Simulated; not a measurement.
# MgNi3Te4: further runs on a relaxed guess, part 4 of 4

The task, for MgNi3Te4: measure the bulk modulus from energies at several volumes.

DFT PBE, scalar-relativistic, plane waves, PAW.

**9. The cell scaled to 0.88 of its volume**

Input file input.yaml:

```yaml
crystal:
  lattice:
    - [-2.9531704594, 2.9531704594, 5.2181871051]
    - [2.9531704594, -2.9531704594, 5.2181871051]
    - [2.9531704594, 2.9531704594, -5.2181871051]
  atoms:
    - { symbol: Mg, position: [0.0, 0.0, 0.0] }
    - { symbol: Ni, position: [0.75, 0.25, 0.5] }
    - { symbol: Ni, position: [0.5, 0.5, 0.0] }
    - { symbol: Ni, position: [0.25, 0.75, 0.5] }
    - { symbol: Te, position: [0.4141662016, 0.4141662016, 0.5494415562] }
    - { symbol: Te, position: [0.1352753546, 0.5858337984, 0.0] }
    - { symbol: Te, position: [0.8647246454, 0.8647246454, 0.4505584438] }
    - { symbol: Te, position: [0.5858337984, 0.1352753546, 0.0] }
basis:
  ecutwfc: 420
kpoints:
  mp_grid: { grid: [10, 10, 10] }
hamiltonian:
  xc: pbe
scf:
  occupations: { method: gaussian, width: 0.1 }
output:
  forces: true
  stress: true
  eigenvalues: true
relax:
  adjacent_minimum: "off"
  f_tol: 0.01
  max_steps: 30
  cell: { stress_tol: 0.1, fix: [volume] }
```

Command:

```bash
> dft run input.yaml --threads 4 --pin off --max-ram 8192MiB --backend cpu --events-out ev --progress --plain --runs-dir out
```

Standard output:

```text
Warning: RAYON_NUM_THREADS=4 ignored (pool sized by the plan → 4); use --threads N
Engine: dft, aarch64-unknown-linux-gnu
Pseudopotentials: kind: paw
Pseudopotential: Mg, paw, valence charge 10, recommended cutoff 420 eV (normal), Mg.paw
Pseudopotential: Ni, paw, valence charge 18, recommended cutoff 420 eV (normal), Ni.paw
Pseudopotential: Te, paw, valence charge 16, recommended cutoff 420 eV (normal), Te.paw
Functional definition: PBE
  parameter kappa = 0.804
  parameter beta = 0.06672455060314922
  exchange = pbe_x(kappa = kappa, mu = beta*pi^2/3)
  correlation = pbe_c(beta = beta)
Crystal: 8 atoms, lattice volume = 182.036 Å³
Basis set: ecut = 420 eV, 3545 PW (Γ), exchange–correlation on 90×90×90 points (8 copies of the dense FFT grid, shifted against one another)
Bands: 77, of which v1, the nominal top of the filled ones, is band 64 counted from 1 (63 counted from 0)
Symmetry: 8 space group operations
Space group: I-42m (ITA 121), of the structure as read, at distance tolerance 5.7e-5 Å
k-points: 102 of 1000 (time reversal used)
Non-local potential: Mg, projectors of the file, l = 0: 3, l = 1: 2, l = 2: 1
Non-local potential: Ni, projectors of the file, l = 0: 3, l = 1: 2, l = 2: 3, l = 3: 1
Non-local potential: Te, projectors of the file, l = 0: 2, l = 1: 2, l = 2: 2, l = 3: 2
PAW form: soft (Blöchl's): semilocal exchange-correlation on the pseudo side does not see the compensation charge
PAW one-centre angular grid: Mg, 110 points (default); XC on 64 Gauss nodes
PAW one-centre angular grid: Ni, 590 points (default); XC on 64 Gauss nodes
PAW one-centre angular grid: Te, 590 points (default); XC on 64 Gauss nodes
Initial density: superposition of atomic densities (neutral atoms: chi_scale 0, normalization atom), corrected by the library's trained network
Initial wavefunctions: pseudopotential atomic-orbital guess
Functional: x = pbe(κ = 0.804, μ = 0.2195149727645171), c = pbe(β = 0.06672455060314922)
SCF iter   1: F=—  HF=-47363.675795 eV  |F-HF|=—  |Δ(HF+E_count)|=         —  Δρ=4.69e-3  dr2=3.44e-2  ethr=1.77e-3  ⟨swp⟩=6.1  Hψ=29686  notcnv=0  defer=253
preconditioner: auto → LDOS  [metal: Δε(μ)=0.008 eV  Ē_g=8.069 eV  σ=0.100 eV  W_gap=0.05  n_scr=60 (ndim 8)  ℏωp=20.6 eV  f_vac=0.050  D(μ)=6.28/eV (n_scr^D=60)  β→1.0]
SCF iter   2: F=—  HF=-47363.670818 eV  |F-HF|=—  |Δ(HF+E_count)|=   4.98e-3  Δρ=1.35e-3  dr2=2.69e-3  ethr=2.69e-5  ⟨swp⟩=2.0  Hψ=14706  notcnv=0  defer=337
SCF iter   3: F=—  HF=-47363.670766 eV  |F-HF|=—  |Δ(HF+E_count)|=   5.15e-5  Δρ=1.71e-3  dr2=4.24e-3  ethr=2.10e-6  ⟨swp⟩=2.0  Hψ=13897  notcnv=0  defer=337
SCF iter   4: F=—  HF=-47363.670213 eV  |F-HF|=—  |Δ(HF+E_count)|=   5.53e-4  Δρ=2.85e-4  dr2=1.21e-4  ethr=2.10e-6  ⟨swp⟩=2.1  Hψ=11703  notcnv=0  defer=337
SCF iter   5: F=—  HF=-47363.670213 eV  |F-HF|=—  |Δ(HF+E_count)|=   7.69e-7  Δρ=3.41e-4  dr2=1.39e-4  ethr=9.45e-8  ⟨swp⟩=2.0  Hψ=13886  notcnv=0  defer=337
SCF iter   6: F=—  HF=-47363.670192 eV  |F-HF|=—  |Δ(HF+E_count)|=   2.12e-5  Δρ=7.27e-5  dr2=7.36e-6  ethr=9.45e-8  ⟨swp⟩=2.1  Hψ=10131  notcnv=0  defer=337
SCF iter   7: F=—  HF=-47363.670257 eV  |F-HF|=—  |Δ(HF+E_count)|=   6.54e-5  Δρ=3.77e-5  dr2=1.88e-6  ethr=5.75e-9  ⟨swp⟩=1.6  Hψ=9931  notcnv=0  defer=337
SCF iter   8: F=—  HF=-47363.670257 eV  |F-HF|=—  |Δ(HF+E_count)|=   1.31e-7  Δρ=1.20e-5  dr2=2.15e-7  ethr=1.47e-9  ⟨swp⟩=1.9  Hψ=9294  notcnv=0  defer=337
SCF iter   9: F=-47363.670257 eV  HF=-47363.670257 eV  |F-HF|=3.57e-9  |Δ(HF+E_count)|=   6.65e-9  Δρ=1.96e-6  dr2=7.05e-9  ethr=7.81e-11  ⟨swp⟩=10.9  Hψ=35767  notcnv=0
SCF 1 converged in 9 iterations: F = -47363.670257 eV  dr2 = 7.05e-9
relax step   1: F+E_penalty+E_count = -47363.67025683 eV  Δ(F+E_penalty+E_count) = +0.000e0 eV  max|allowed force component| = 3.033e-2 eV/Å  Δτ_max = 0.0000 Å  P = +9.493 GPa  Ω = 182.036 Å³  fix = [volume]  reactions: volume +9.493 GPa  (9 SCF iters, dr2 threshold 1.00e-7 eV, accepted)
Basis set: ecut = 420 eV, 3525 PW (Γ), exchange–correlation on 90×90×90 points (8 copies of the dense FFT grid, shifted against one another)
Initial density: handed on by an earlier stage of this run
Initial wavefunctions: those handed on with the density
iter 1 solved again at ethr=3.03e-7 eV; its pass at ethr=3.10e-3 eV (dr2=3.88e-4 eV) is discarded
SCF iter   1: F=—  HF=-47363.673863 eV  |F-HF|=—  |Δ(HF+E_count)|=         —  Δρ=7.54e-4  dr2=3.76e-4  ethr=3.03e-7  ⟨swp⟩=2.9  Hψ=39458  notcnv=0
preconditioner: auto → LDOS  [metal: Δε(μ)=0.008 eV  Ē_g=8.049 eV  σ=0.100 eV  W_gap=0.04  n_scr=60 (ndim 8)  ℏωp=20.6 eV  f_vac=0.047  D(μ)=6.29/eV (n_scr^D=60)  β→1.0]
SCF iter   2: F=—  HF=-47363.673820 eV  |F-HF|=—  |Δ(HF+E_count)|=   4.22e-5  Δρ=2.94e-4  dr2=8.85e-5  ethr=2.93e-7  ⟨swp⟩=2.0  Hψ=14395  notcnv=0
SCF iter   3: F=—  HF=-47363.673862 eV  |F-HF|=—  |Δ(HF+E_count)|=   4.12e-5  Δρ=9.68e-5  dr2=1.38e-5  ethr=6.92e-8  ⟨swp⟩=2.0  Hψ=12724  notcnv=0
SCF iter   4: F=—  HF=-47363.673861 eV  |F-HF|=—  |Δ(HF+E_count)|=   7.44e-7  Δρ=5.18e-5  dr2=3.23e-6  ethr=1.08e-8  ⟨swp⟩=2.0  Hψ=12829  notcnv=0
SCF iter   5: F=—  HF=-47363.673860 eV  |F-HF|=—  |Δ(HF+E_count)|=   3.47e-7  Δρ=1.54e-5  dr2=4.50e-7  ethr=2.52e-9  ⟨swp⟩=2.0  Hψ=9498  notcnv=0
SCF iter   6: F=-47363.673860 eV  HF=-47363.673860 eV  |F-HF|=6.38e-8  |Δ(HF+E_count)|=   5.02e-8  Δρ=7.57e-6  dr2=6.72e-8  ethr=1.95e-10  ⟨swp⟩=6.0  Hψ=32196  notcnv=0
SCF 2 converged in 6 iterations: F = -47363.673860 eV  dr2 = 6.72e-8
relax step   2: F+E_penalty+E_count = -47363.67386032 eV  Δ(F+E_penalty+E_count) = -3.603e-3 eV  max|allowed force component| = 3.213e-3 eV/Å  Δτ_max = 0.0065 Å  P = +9.362 GPa  Ω = 182.036 Å³  energy of the carried Pulay correction = -1.776e-17 eV  fix = [volume]  reactions: volume +9.362 GPa  (6 SCF iters, dr2 threshold 2.49e-7 eV, accepted)
Basis set: ecut = 420 eV, 3505 PW (Γ), exchange–correlation on 90×90×90 points (8 copies of the dense FFT grid, shifted against one another)
iter 1 solved again at ethr=2.90e-6 eV; its pass at ethr=3.10e-3 eV (dr2=3.71e-3 eV) is discarded
SCF iter   1: F=—  HF=-47363.682251 eV  |F-HF|=—  |Δ(HF+E_count)|=         —  Δρ=2.91e-3  dr2=4.18e-3  ethr=2.90e-6  ⟨swp⟩=2.8  Hψ=41228  notcnv=0
preconditioner: auto → LDOS  [metal: Δε(μ)=0.002 eV  Ē_g=8.016 eV  σ=0.100 eV  W_gap=0.01  n_scr=60 (ndim 8)  ℏωp=20.6 eV  f_vac=0.043  D(μ)=6.12/eV (n_scr^D=58)  β→1.0]
SCF iter   2: F=—  HF=-47363.681867 eV  |F-HF|=—  |Δ(HF+E_count)|=   3.84e-4  Δρ=1.15e-3  dr2=9.72e-4  ethr=2.90e-6  ⟨swp⟩=2.0  Hψ=14399  notcnv=0
SCF iter   3: F=—  HF=-47363.681587 eV  |F-HF|=—  |Δ(HF+E_count)|=   2.80e-4  Δρ=3.56e-4  dr2=1.98e-4  ethr=7.60e-7  ⟨swp⟩=2.9  Hψ=14341  notcnv=0
SCF iter   4: F=—  HF=-47363.681581 eV  |F-HF|=—  |Δ(HF+E_count)|=   5.79e-6  Δρ=1.86e-4  dr2=3.30e-5  ethr=1.55e-7  ⟨swp⟩=2.9  Hψ=14948  notcnv=0
SCF iter   5: F=—  HF=-47363.681640 eV  |F-HF|=—  |Δ(HF+E_count)|=   5.86e-5  Δρ=8.19e-5  dr2=8.74e-6  ethr=2.58e-8  ⟨swp⟩=2.0  Hψ=14143  notcnv=0
SCF iter   6: F=—  HF=-47363.681639 eV  |F-HF|=—  |Δ(HF+E_count)|=   4.68e-7  Δρ=1.78e-5  dr2=4.60e-7  ethr=6.83e-9  ⟨swp⟩=1.8  Hψ=8213  notcnv=0
SCF iter   7: F=-47363.681639 eV  HF=-47363.681639 eV  |F-HF|=2.75e-8  |Δ(HF+E_count)|=   1.99e-8  Δρ=5.32e-6  dr2=4.72e-8  ethr=1.44e-10  ⟨swp⟩=7.0  Hψ=35420  notcnv=0
SCF 3 converged in 7 iterations: F = -47363.681639 eV  dr2 = 4.72e-8
relax step   3: F+E_penalty+E_count = -47363.68163932 eV  Δ(F+E_penalty+E_count) = -7.779e-3 eV  max|allowed force component| = 4.478e-2 eV/Å  Δτ_max = 0.0079 Å  P = +8.895 GPa  Ω = 182.036 Å³  energy of the carried Pulay correction = +3.552e-17 eV  fix = [volume]  reactions: volume +8.895 GPa  (7 SCF iters, dr2 threshold 1.85e-7 eV, accepted)
[... 12 lines left out ...]
relax step   4: F+E_penalty+E_count = -47363.68509974 eV  Δ(F+E_penalty+E_count) = -3.460e-3 eV  max|allowed force component| = 3.769e-2 eV/Å  Δτ_max = 0.0061 Å  P = +8.512 GPa  Ω = 182.036 Å³  energy of the carried Pulay correction = +2.581e-15 eV  fix = [volume]  reactions: volume +8.512 GPa  (9 SCF iters, dr2 threshold 1.25e-7 eV, accepted)
Basis set: ecut = 420 eV, 3561 PW (Γ), exchange–correlation on 90×90×90 points (8 copies of the dense FFT grid, shifted against one another)
iter 1 solved again at ethr=4.83e-6 eV; its pass at ethr=3.10e-3 eV (dr2=6.18e-3 eV) is discarded
SCF iter   1: F=—  HF=-47363.685745 eV  |F-HF|=—  |Δ(HF+E_count)|=         —  Δρ=3.10e-3  dr2=7.45e-3  ethr=4.83e-6  ⟨swp⟩=2.9  Hψ=45262  notcnv=0
preconditioner: auto → LDOS  [metal: Δε(μ)=0.002 eV  Ē_g=7.947 eV  σ=0.100 eV  W_gap=0.01  n_scr=58 (ndim 8)  ℏωp=20.6 eV  f_vac=0.036  D(μ)=5.43/eV (n_scr^D=34)  β→1.0]
SCF iter   2: F=—  HF=-47363.685005 eV  |F-HF|=—  |Δ(HF+E_count)|=   7.40e-4  Δρ=1.21e-3  dr2=9.25e-4  ethr=4.83e-6  ⟨swp⟩=2.0  Hψ=14394  notcnv=0
SCF iter   3: F=—  HF=-47363.684750 eV  |F-HF|=—  |Δ(HF+E_count)|=   2.55e-4  Δρ=3.82e-4  dr2=2.09e-4  ethr=7.23e-7  ⟨swp⟩=2.0  Hψ=14351  notcnv=0
SCF iter   4: F=—  HF=-47363.684743 eV  |F-HF|=—  |Δ(HF+E_count)|=   6.94e-6  Δρ=2.14e-4  dr2=4.31e-5  ethr=1.63e-7  ⟨swp⟩=2.1  Hψ=14069  notcnv=0
SCF iter   5: F=—  HF=-47363.684800 eV  |F-HF|=—  |Δ(HF+E_count)|=   5.72e-5  Δρ=5.87e-5  dr2=4.23e-6  ethr=3.36e-8  ⟨swp⟩=2.0  Hψ=14418  notcnv=0
SCF iter   6: F=—  HF=-47363.684800 eV  |F-HF|=—  |Δ(HF+E_count)|=   1.93e-7  Δρ=1.62e-5  dr2=3.60e-7  ethr=3.31e-9  ⟨swp⟩=2.0  Hψ=13000  notcnv=0
SCF iter   7: F=—  HF=-47363.684800 eV  |F-HF|=—  |Δ(HF+E_count)|=   2.60e-8  Δρ=1.02e-5  dr2=1.27e-7  ethr=6.93e-11  ⟨swp⟩=7.2  Hψ=41140  notcnv=0
SCF iter   8: F=-47363.684800 eV  HF=-47363.684800 eV  |F-HF|=6.71e-9  |Δ(HF+E_count)|=   5.79e-9  Δρ=2.51e-6  dr2=7.95e-9  ethr=6.93e-11  ⟨swp⟩=5.0  Hψ=28725  notcnv=0
SCF 5 converged in 8 iterations: F = -47363.684800 eV  dr2 = 7.95e-9
relax step   5: F+E_penalty+E_count = -47363.68480029 eV  Δ(F+E_penalty+E_count) = +2.994e-4 eV  max|allowed force component| = 7.351e-2 eV/Å  Δτ_max = 0.0201 Å  P = +8.097 GPa  Ω = 182.036 Å³  fix = [volume]  (8 SCF iters, dr2 threshold 8.88e-8 eV, rejected (line search))
iter 1 solved again at ethr=1.88e-6 eV; its pass at ethr=3.10e-3 eV (dr2=2.41e-3 eV) is discarded
SCF iter   1: F=—  HF=-47363.686394 eV  |F-HF|=—  |Δ(HF+E_count)|=         —  Δρ=1.97e-3  dr2=2.84e-3  ethr=1.88e-6  ⟨swp⟩=2.7  Hψ=42513  notcnv=0
preconditioner: auto → LDOS  [metal: Δε(μ)=0.003 eV  Ē_g=7.965 eV  σ=0.100 eV  W_gap=0.01  n_scr=60 (ndim 8)  ℏωp=20.6 eV  f_vac=0.037  D(μ)=5.86/eV (n_scr^D=50)  β→1.0]
SCF iter   2: F=—  HF=-47363.686129 eV  |F-HF|=—  |Δ(HF+E_count)|=   2.65e-4  Δρ=7.94e-4  dr2=4.47e-4  ethr=1.88e-6  ⟨swp⟩=2.0  Hψ=14293  notcnv=0
SCF iter   3: F=—  HF=-47363.686017 eV  |F-HF|=—  |Δ(HF+E_count)|=   1.12e-4  Δρ=2.11e-4  dr2=7.21e-5  ethr=3.49e-7  ⟨swp⟩=2.1  Hψ=14195  notcnv=0
SCF iter   4: F=—  HF=-47363.686021 eV  |F-HF|=—  |Δ(HF+E_count)|=   3.48e-6  Δρ=9.92e-5  dr2=9.05e-6  ethr=5.63e-8  ⟨swp⟩=2.8  Hψ=13873  notcnv=0
SCF iter   5: F=—  HF=-47363.686078 eV  |F-HF|=—  |Δ(HF+E_count)|=   5.72e-5  Δρ=3.44e-5  dr2=1.37e-6  ethr=7.07e-9  ⟨swp⟩=2.0  Hψ=14424  notcnv=0
Step cancelled. What follows is not a result of the run: it is the report of the last solve that finished, which converged after 8 SCF iterations.
Free energy (F): -47363.684800 eV
Harris-Foulkes:  -47363.684800 eV  (|F-HF|=6.71e-9)
Internal energy: -47363.657329 eV  (E = F + TS)
E sigma→0 (E₀):  -47363.671065 eV
Entropy (-TS):   -0.027471 eV (-3.434 meV/atom)
Fermi energy:    10.524565 eV
--- Per-component energies (eV) ---
  E_band       = -2515.992547
  E_kinetic    = 1660.898621
  E_local      = -21301.360587  (includes V_loc(G=0)·N_el)
  E_nonlocal   = 779.204645
  E_hartree    = 10142.576683
  E_xc         = -782.700131
  E_vxc        = -785.235502  (∫ρ·V_xc dr)
  E_paw        = -23848.540316  (= ΣΔE_a)
  E_vpaw       = -3154.658867  (= ΣTr[D̂ρ^β])
  E_aug_tail   = 0.001008  (compensation charges beyond the density's cutoff)
  E_ewald      = -14013.737252
  E_smearing   = -0.027471  (= −TS)
  E_closure    = -0.000000  (closes the sum)
  Σ components = -47363.684800   (vs F -47363.684800, Δ=0.00e0)
--- Forces (eV/Å), atoms counted from 1 ---
  atom   1  Mg    -0.00000000    -0.00000000     0.00000000
  atom   2  Ni     0.00000000    -0.00000000     0.00000000
  atom   3  Ni    -0.00000000     0.00000000    -0.00000000
  atom   4  Ni     0.00000000     0.00000000     0.00000000
  atom   5  Te     0.03454913     0.03454913    -0.07350532
  atom   6  Te    -0.03454913     0.03454913     0.07350532
  atom   7  Te    -0.03454913    -0.03454913    -0.07350532
  atom   8  Te     0.03454913    -0.03454913     0.07350532
  max |Σ_I F_I| component: 3.47e-17 eV/Å
--- Stress (GPa, compression-positive) ---
        8.078923      -0.000000       0.000000
       -0.000000       8.078923      -0.000000
        0.000000      -0.000000       8.039359
  P = ⅓ Tr σ = 8.0657 GPa (80.657 kbar)
--- Band table (eV; the first three rows and the last of 102) ---
  k-point 0: bands = ["-92.5406", "-92.5406", "-92.5335", "-65.5820", "-53.0877", "-53.0877", "-53.0876", "-53.0876", "-52.9789", "-52.9789", "-52.9161", "-52.7217", "-52.7215", "-32.3565", "-32.3302", "-32.3302", "-26.4243", "-26.4220", "-26.4206", "-26.4206", "-26.4161", "-26.4127", "-26.4127", "-26.4123", "-26.4087", "-26.4065", "-26.4047", "-26.4047", "-26.3975", "-26.3951", "-26.3948", "-26.3943", "-26.3943", "-26.3917", "-26.3917", "-26.3874", "-2.4114", "-0.7024", "-0.7024", "-0.2517", "5.3668", "5.6021", "5.6856", "6.4258", "6.4323", "6.6531", "6.6531", "7.2615", "7.2615", "7.3308", "7.4752", "7.4752", "8.4503", "8.5592", "8.7509", "8.8574", "8.8872", "8.8872", "8.9717", "9.2399", "9.2399", "9.4238", "9.4399", "9.7213", "11.9509", "12.0167", "12.0167", "12.6249", "12.9534", "14.0042", "16.1565", "16.1565", "16.6314", "17.6469", "17.6469", "18.2214", "18.2512"]
  k-point 1: bands = ["-92.5406", "-92.5406", "-92.5335", "-65.5820", "-53.0877", "-53.0877", "-53.0876", "-53.0876", "-52.9789", "-52.9789", "-52.9161", "-52.7217", "-52.7216", "-32.3565", "-32.3302", "-32.3302", "-26.4241", "-26.4219", "-26.4207", "-26.4207", "-26.4160", "-26.4129", "-26.4127", "-26.4122", "-26.4086", "-26.4066", "-26.4049", "-26.4049", "-26.3974", "-26.3953", "-26.3946", "-26.3943", "-26.3943", "-26.3916", "-26.3915", "-26.3875", "-2.3552", "-0.7397", "-0.7371", "-0.2807", "5.3449", "5.5453", "5.7328", "6.3269", "6.4176", "6.6860", "6.7152", "7.2723", "7.3081", "7.3735", "7.4575", "7.4926", "8.4864", "8.5741", "8.7138", "8.8468", "8.9190", "8.9379", "9.0127", "9.1959", "9.2017", "9.4663", "9.5163", "9.9190", "11.4841", "11.9285", "12.0268", "12.7887", "13.0596", "14.4113", "16.1405", "16.2075", "16.7144", "17.3780", "17.4078", "17.9301", "18.0016"]
  k-point 2: bands = ["-92.5406", "-92.5406", "-92.5335", "-65.5820", "-53.0877", "-53.0877", "-53.0876", "-53.0876", "-52.9789", "-52.9789", "-52.9161", "-52.7217", "-52.7216", "-32.3565", "-32.3302", "-32.3302", "-26.4237", "-26.4217", "-26.4210", "-26.4209", "-26.4156", "-26.4131", "-26.4128", "-26.4119", "-26.4084", "-26.4068", "-26.4054", "-26.4054", "-26.3971", "-26.3956", "-26.3944", "-26.3943", "-26.3939", "-26.3913", "-26.3912", "-26.3880", "-2.1908", "-0.8335", "-0.8232", "-0.3797", "5.2385", "5.3166", "5.8610", "6.3432", "6.5232", "6.6405", "6.8389", "7.0745", "7.3603", "7.4268", "7.4464", "7.7353", "8.5127", "8.6962", "8.7126", "8.8815", "8.9580", "8.9893", "9.0643", "9.2723", "9.2781", "9.5357", "9.6413", "10.3910", "10.7791", "11.6740", "11.6996", "12.8616", "13.9383", "15.0431", "16.0105", "16.3456", "16.4837", "16.6603", "16.9873", "17.2794", "17.3201"]
  k-point 101: bands = ["-92.5406", "-92.5406", "-92.5335", "-65.5820", "-53.0877", "-53.0877", "-53.0876", "-53.0876", "-52.9789", "-52.9789", "-52.9161", "-52.7217", "-52.7215", "-32.3565", "-32.3302", "-32.3302", "-26.4242", "-26.4227", "-26.4204", "-26.4204", "-26.4193", "-26.4119", "-26.4119", "-26.4106", "-26.4089", "-26.4058", "-26.4058", "-26.4036", "-26.3974", "-26.3951", "-26.3951", "-26.3951", "-26.3940", "-26.3910", "-26.3910", "-26.3883", "-1.7482", "-1.1261", "-0.7818", "-0.7818", "4.6063", "4.6223", "5.9790", "6.5724", "6.8596", "6.8596", "7.2620", "7.2934", "7.2934", "8.3790", "8.3790", "8.4189", "8.5310", "8.6917", "8.6943", "8.6943", "8.7263", "8.9403", "8.9685", "9.1331", "9.9098", "9.9098", "10.3487", "10.3828", "10.5375", "10.6112", "10.6112", "13.2992", "13.9160", "13.9504", "13.9504", "14.3891", "15.3886", "16.2023", "16.3211", "17.5570", "17.5570"]
End of that report.
Error: SIGTERM received: cancelled by the caller after 5 completed SCF iterations
```

Run time: 4.6 min. Hardware: 4 threads of Arm Neoverse V1, shared host.

It was stopped at the time limit.

**10. Energy against volume**

```csv
volume (Å³/atom),energy above the lowest point (meV/atom),pressure (GPa),gap on the mesh (eV)
23.530,42.9,6.34,0.00
24.306,18.1,3.98,0.00
25.082,4.3,1.88,0.00
25.857,0.0,0.00,0.00
26.633,4.0,-1.58,0.00
27.409,15.1,-2.92,0.00
28.443,38.9,-4.37,0.00
```

**11. What came out**

The summary covers parts 1 to 4.

| quantity | value |
| --- | --- |
| equilibrium volume of the fit | 25.85 Å³/atom |
| bulk modulus | 56 GPa |
| its pressure derivative | 4.1 |

The fit puts the minimum at 25.85 Å³/atom with B = 56 GPa and B' = 4.1. The runs treat Te without spin-orbit coupling. The final runs have no spin polarisation, so a magnetic state may lie lower.
